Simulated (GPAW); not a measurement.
Crystal: IrPt3.

```
CELL_PARAMETERS angstrom
3.95125 0.00000 0.00000
0.00000 3.95125 0.00000
0.00000 0.00000 3.95125
ATOMIC_POSITIONS crystal
Pt 0.50000 0.50000 0.00000
Pt 0.50000 0.00000 0.50000
Pt 0.00000 0.50000 0.50000
Ir 0.00000 0.00000 0.00000
```

The cell comes from a database or a generator and needn't be the stable form of this composition.

| Quantity | Value |
| --- | --- |
| Program | GPAW 26.7.0 |
| Task | relaxation of cell and atoms |
| Functional | PBEsol |
| Potentials or basis | PAW data sets generated in the run's folder for this functional |
| Cutoff | 600 eV |
| Basis | pw |
| k mesh | 6 × 6 × 6 |
| Occupations | fermi-dirac, width 0.05 eV |
| Spin | no spin polarisation |

At the start: pressure -11.9 GPa; volume 15.42 Å³/atom.

Problem. How do energy, volume and symmetry change on relaxing?

Solution. Over 4 steps the energy falls by 25.5 meV/atom and the volume is 14.77 Å³/atom (-4.2 %); space group Pm-3m (No. 221, to 0.05 Å).

Step by step:
| step | energy change (eV) | largest force (eV/Å) | pressure (GPa) | volume (Å³) |
| --- | --- | --- | --- | --- |
| 1 | 0.0000 | 0.0000 | -11.89 | 61.69 |
| 2 | -0.0488 | 0.0000 | -8.82 | 60.94 |
| 3 | -0.1017 | 0.0000 | 0.74 | 58.92 |
| 4 | -0.1021 | 0.0000 | -0.04 | 59.07 |

Final structure:
```xyz
4
Lattice="3.8946 0.0000 0.0000 0.0000 3.8946 0.0000 0.0000 0.0000 3.8946" Properties=species:S:1:pos:R:3 pbc="T T T"
Pt    1.9473    1.9473    0.0000
Pt    1.9473    0.0000    1.9473
Pt    0.0000    1.9473    1.9473
Ir    0.0000    0.0000    0.0000
```

Caveat: the real-space grid changes only in steps as the cell moves.

The PBEsol cell relaxation behind this (4 atoms in its input) took 76 s of wall time on one thread of AMD EPYC 9R45 (Zen 5). The host was shared, so the time is rough.
